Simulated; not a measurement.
**BH₃Br (doublet): from Hartree-Fock to the top rungs at distance B1–H4 along a hydrogen transfer = 1.310 Å, cc-pVDZ**

How much of the correlation energy of BH₃Br (doublet) does each wave-function method recover here?

Method: cc-pVDZ, core rule «outside noble gas», up to 15 orbitals frozen; program: unnamed code, Gaussian basis.

Plan: UHF; CCSD(T) on ROHF; CCSD(T) on UHF; BCCD(T) on ROHF; CISD; CCSDT(Q) on ROHF; CCSDT(Q) on UHF; CASSCF and MRCISD+Q, 3 electrons in 3 orbitals; CASSCF and NEVPT2, 3 electrons in 3 orbitals; CASSCF and NEVPT2, 13 electrons in 11 orbitals.

8 further runs of the same task are left out: 1 for a known fault of the program, 5 that didn't finish, 2 set aside as unsound or not needed.

**1. The geometry**

The geometry derives from fragments relaxed apart (PBE0/def2-TZVP) and kept rigid, so it is no stationary point. A hydrogen atom is moved between rigid fragments. No spin-orbit coupling is included. The filled d shell of Br may be among the frozen orbitals whatever the setting's name suggests; the logs give the count.

5 atoms, charge 0, spin multiplicity 2.

Atoms are counted from 1 here; the program's logs count them from 0.

Bond lengths: B1–H2 1.193 Å, B1–H3 1.193 Å, B1–H4 1.310 Å. Angles: H2–B1–H3 120.0°, H2–B1–H4 120.0°, H3–B1–H4 120.0°.

In the tables R marks a restricted open-shell determinant and U an unrestricted one; 'pair' is the active space of 3 electrons in 3 orbitals; 'valence' is the active space of 13 electrons in 11 orbitals; energies count from the table's Hartree-Fock row.

**2. UHF**

File in.yaml:

```yaml
crystal:
  periodic: [false, false, false]
  atoms:
    - {symbol: B, position_ang: [-3.016231, 0.000000, 0.000000]}
    - {symbol: H, position_ang: [-3.612964, 1.033571, 0.000000]}
    - {symbol: H, position_ang: [-3.612964, -1.033571, 0.000000]}
    - {symbol: H, position_ang: [-1.706231, 0.000000, 0.000000]}
    - {symbol: Br, position_ang: [0.520769, 0.000000, 0.000000]}
basis:
  gaussian: {orbitals: cc-pVDZ}
magnetization: {spin_polarized: true, initial_magnetization: 1}
hamiltonian: {xc: hf}
output: {orbitals: {seedname: orbitals}}
```

Command:

```bash
$ dft run in.yaml --threads 1 --pin off --events-out ev --progress --plain --max-ram 2393MiB
```

Log:

```text
Functional definition: HF
  name "HF"
  cite "Fock, Z. Phys. 61, 126 (1930) doi:10.1007/BF01340294"
  parent pbe
  exchange = exact_x
  correlation = 0
574 factors; integrals over basis functions are off by at most 1.2e-3 eV
mean field evaluation 1: about -70713.5239 eV, gradient 1.1e1 eV
mean field evaluation 2: about -70713.5400 eV, gradient 1.1e1 eV
mean field evaluation 4: about -70715.3735 eV, gradient 2.2e0 eV
mean field evaluation 8: about -70715.5248 eV, gradient 1.4e-1 eV
mean field evaluation 16: about -70714.5382 eV, gradient 7.9e0 eV
mean field evaluation 32: about -70715.2234 eV, gradient 3.8e0 eV
mean field evaluation 64: about -70713.4981 eV, gradient 1.1e1 eV
mean field evaluation 96: about -70707.8061 eV, gradient 8.9e0 eV
mean field -70715.52535539 eV, -2598.7476241057 hartree, gradient 1.2e-5 eV, S^2 0.759261; 4 other end points of the search recorded, 0 dependent functions left out
reference -70715.52535539 eV, -2598.7476241057 hartree; 22, 21 occupied and 34, 35 virtual orbitals, 574 factors
Total energy: -70715.52535539 eV, -2598.7476241057 hartree
```

It took 1.7 s on 1 thread of Intel Xeon 6975P-C, shared host.

From the report: ⟨S²⟩ of the determinant 0.759 (pure doublet: 0.75).

**3. CCSD(T) on ROHF**

Changes to in.yaml since step 2:

```diff
@@ -10,4 +10,4 @@
   gaussian: {orbitals: cc-pVDZ}
-magnetization: {spin_polarized: true, initial_magnetization: 1}
-hamiltonian: {xc: hf}
-output: {orbitals: {seedname: orbitals}}
+magnetization: {spin_polarized: false, initial_magnetization: 1}
+correlation: {method: ccsd_t, electrons: outside_noble_gas}
+output: {forces: true}
```

Same command.

Log, shortened:

```text
Functional definition: HF
  name "HF"
  cite "Fock, Z. Phys. 61, 126 (1930) doi:10.1007/BF01340294"
  parent pbe
[...]
574 factors; integrals over basis functions are off by at most 1.2e-3 eV
[...]
mean field -70715.41819135 eV, -2598.7436859001 hartree, gradient 2.1e-6 eV, S^2 0.750000; 13 other end points of the search recorded, 0 dependent functions left out
[...]
determinant -70715.41819135 eV, -2598.7436859001 hartree, with singles and doubles -70721.72985446 eV, -2598.9756352410 hartree
determinant -70715.05969247 eV, -2598.7305113091 hartree, with singles and doubles -70721.34571448 eV, -2598.9615183572 hartree
determinant -70715.04904666 eV, -2598.7301200828 hartree, with singles and doubles -70721.33596732 eV, -2598.9611601557 hartree
determinant -70715.41819135 eV, -2598.7436859001 hartree, with singles and doubles -70721.72985566 eV, -2598.9756352852 hartree
[...]
reference -70715.41819135 eV, -2598.7436859001 hartree; 7, 6 occupied and 34, 35 virtual orbitals, 574 factors
second order -5.22507522 eV of doubles, -0.06780368 eV of singles
cycle   1  -6.31166396 eV  change    3.5e-7 eV  update   1.6e-6
[...]
cycle   5  -6.31166391 eV  change   -1.1e-7 eV  update   9.2e-8
perturbative correction -0.08313582 eV, -0.0030551849 hartree
[...]
Total energy: -70721.81299108 eV, -2598.9786904555 hartree
Atom 0 at    -3.016231     0.000000     0.000000 Å, force     1.662299     0.000000    -0.000000 eV/Å
Atom 1 at    -3.612964     1.033571     0.000000 Å, force    -0.020873     0.361320    -0.000000 eV/Å
Atom 2 at    -3.612964    -1.033571     0.000000 Å, force    -0.020873    -0.361320    -0.000000 eV/Å
Atom 3 at    -1.706231     0.000000     0.000000 Å, force    -1.825381    -0.000000     0.000000 eV/Å
Atom 4 at     0.520769     0.000000     0.000000 Å, force     0.204828    -0.000000    -0.000000 eV/Å
Dipole moment:    -0.202075     0.000000    -0.000000 e Å
```

It took 9 s on 1 thread of Intel Xeon 6975P-C, shared host.

From the report: correlation -6.3948 eV; T1 0.013; largest double amplitude 0.04.

**4. CCSD(T) on UHF**

Changes to in.yaml since step 3:

```diff
@@ -10,3 +10,3 @@
   gaussian: {orbitals: cc-pVDZ}
-magnetization: {spin_polarized: false, initial_magnetization: 1}
+magnetization: {spin_polarized: true, initial_magnetization: 1}
 correlation: {method: ccsd_t, electrons: outside_noble_gas}
```

The command is unchanged.

Log, shortened:

```text
Functional definition: HF
  name "HF"
  cite "Fock, Z. Phys. 61, 126 (1930) doi:10.1007/BF01340294"
  parent pbe
[...]
574 factors; integrals over basis functions are off by at most 1.2e-3 eV
[...]
mean field -70715.52535539 eV, -2598.7476241057 hartree, gradient 1.5e-6 eV, S^2 0.759261; 13 other end points of the search recorded, 0 dependent functions left out
determinant -70715.52535539 eV, -2598.7476241057 hartree, with singles and doubles -70721.73385881 eV, -2598.9757823984 hartree
determinant -70715.15485998 eV, -2598.7340086507 hartree, with singles and doubles -70721.34989575 eV, -2598.9616720162 hartree
determinant -70715.14419126 eV, -2598.7336165823 hartree, with singles and doubles -70721.34014315 eV, -2598.9613136147 hartree
determinant -70715.52535539 eV, -2598.7476241057 hartree, with singles and doubles -70721.73386443 eV, -2598.9757826048 hartree
[...]
reference -70715.52535539 eV, -2598.7476241057 hartree; 7, 6 occupied and 34, 35 virtual orbitals, 574 factors
second order -5.17198937 eV of doubles, -0.00000000 eV of singles
cycle   1  -6.20850896 eV  change    8.5e-8 eV  update   1.6e-6
[...]
cycle   4  -6.20850892 eV  change   -9.3e-8 eV  update   1.8e-7
perturbative correction -0.08114005 eV, -0.0029818418 hartree
[...]
Total energy: -70721.81500436 eV, -2598.9787644421 hartree
Atom 0 at    -3.016231     0.000000     0.000000 Å, force     1.663744    -0.000000    -0.000000 eV/Å
Atom 1 at    -3.612964     1.033571     0.000000 Å, force    -0.021041     0.361231    -0.000000 eV/Å
Atom 2 at    -3.612964    -1.033571     0.000000 Å, force    -0.021041    -0.361231    -0.000000 eV/Å
Atom 3 at    -1.706231     0.000000     0.000000 Å, force    -1.827991     0.000000     0.000000 eV/Å
Atom 4 at     0.520769     0.000000     0.000000 Å, force     0.206329     0.000000    -0.000000 eV/Å
Dipole moment:    -0.201729     0.000000    -0.000000 e Å
```

Wall time 8 s (1 thread of Intel Xeon 6975P-C, shared host).

From the report: ⟨S²⟩ of the determinant 0.759 (pure doublet: 0.75); correlation -6.2896 eV; T1 0.009; largest double amplitude 0.05.

**5. BCCD(T) on ROHF**

Changes to in.yaml since step 4:

```diff
@@ -10,4 +10,3 @@
   gaussian: {orbitals: cc-pVDZ}
-magnetization: {spin_polarized: true, initial_magnetization: 1}
-correlation: {method: ccsd_t, electrons: outside_noble_gas}
-output: {forces: true}
+magnetization: {spin_polarized: false, initial_magnetization: 1}
+correlation: {method: bccd_t, electrons: outside_noble_gas}
```

Same command.

Log, shortened:

```text
Functional definition: HF
  name "HF"
  cite "Fock, Z. Phys. 61, 126 (1930) doi:10.1007/BF01340294"
  parent pbe
[...]
574 factors; integrals over basis functions are off by at most 1.2e-3 eV
[...]
mean field -70715.41819135 eV, -2598.7436859001 hartree, gradient 2.1e-6 eV, S^2 0.750000; 13 other end points of the search recorded, 0 dependent functions left out
[...]
determinant -70715.41819135 eV, -2598.7436859001 hartree, with singles and doubles -70721.72985446 eV, -2598.9756352410 hartree
determinant -70715.05969247 eV, -2598.7305113091 hartree, with singles and doubles -70721.34571448 eV, -2598.9615183572 hartree
determinant -70715.04904666 eV, -2598.7301200828 hartree, with singles and doubles -70721.33596732 eV, -2598.9611601557 hartree
determinant -70715.41819135 eV, -2598.7436859001 hartree, with singles and doubles -70721.72985566 eV, -2598.9756352852 hartree
determinant -70715.05969247 eV, -2598.7305113091 hartree, with singles and doubles -70721.34568723 eV, -2598.9615173558 hartree
determinant -70715.04904666 eV, -2598.7301200828 hartree, with singles and doubles -70721.33594675 eV, -2598.9611593997 hartree
[...]
15 core orbitals not correlated: weight in the atoms' cores, before any rotation towards them, 1.000 or more for the frozen orbitals, at most 0.000 for the correlated occupied ones
reference -70715.41819135 eV, -2598.7436859001 hartree; 7, 6 occupied and 34, 35 virtual orbitals, 574 factors
second order -5.22507522 eV of doubles, -0.06780368 eV of singles
cycle   1  -6.31181449 eV  change   -1.5e-4 eV  update   2.1e-3
[...]
cycle   7  -6.31050476 eV  change   -2.6e-6 eV  update   9.5e-6
perturbative correction -0.08422878 eV, -0.0030953507 hartree
Total energy: -70721.81292489 eV, -2598.9786880231 hartree
```

It took 6.5 s on 1 thread of Intel Xeon 6975P-C, shared host.

From the report: correlation -6.3947 eV; largest double amplitude 0.04.

**6. CISD**

Changes to in.yaml since step 5:

```diff
@@ -11,2 +11,2 @@
 magnetization: {spin_polarized: false, initial_magnetization: 1}
-correlation: {method: bccd_t, electrons: outside_noble_gas}
+correlation: {active_space: {ras: {orbitals: [6, 1, 34], electrons: 13, max_holes: 2, max_particles: 2}, fixed_orbitals: true}}
```

The command is unchanged.

Log:

```text
Functional definition: HF
  name "HF"
  cite "Fock, Z. Phys. 61, 126 (1930) doi:10.1007/BF01340294"
  parent pbe
  exchange = exact_x
  correlation = 0
574 factors; integrals over basis functions are off by at most 1.2e-3 eV
mean field evaluation 1: about -70713.3089 eV, gradient 1.3e1 eV
mean field evaluation 2: about -70713.3247 eV, gradient 1.3e1 eV
mean field evaluation 4: about -70715.2890 eV, gradient 2.8e0 eV
mean field evaluation 8: about -70715.4179 eV, gradient 1.5e-1 eV
mean field evaluation 16: about -70714.9974 eV, gradient 3.4e0 eV
mean field evaluation 32: about -70715.0899 eV, gradient 3.3e-1 eV
mean field evaluation 64: about -70715.0595 eV, gradient 4.6e-3 eV
mean field evaluation 96: about -70715.0491 eV, gradient 3.7e-2 eV
mean field -70715.41819135 eV, -2598.7436859001 hartree, gradient 2.1e-6 eV, S^2 0.750000; 13 other end points of the search recorded, 0 dependent functions left out
reference -70715.41819135 eV, -2598.7436859001 hartree; 22, 21 occupied and 34, 35 virtual orbitals, 574 factors
state -70721.24931327 eV, -2598.9579756781 hartree
Total energy: -70721.24931327 eV, -2598.9579756781 hartree
```

Wall time 3.7 s (1 thread of Intel Xeon 6975P-C, shared host).

From the report: 29,323 determinants.

(Continued in part 2 of 2.)
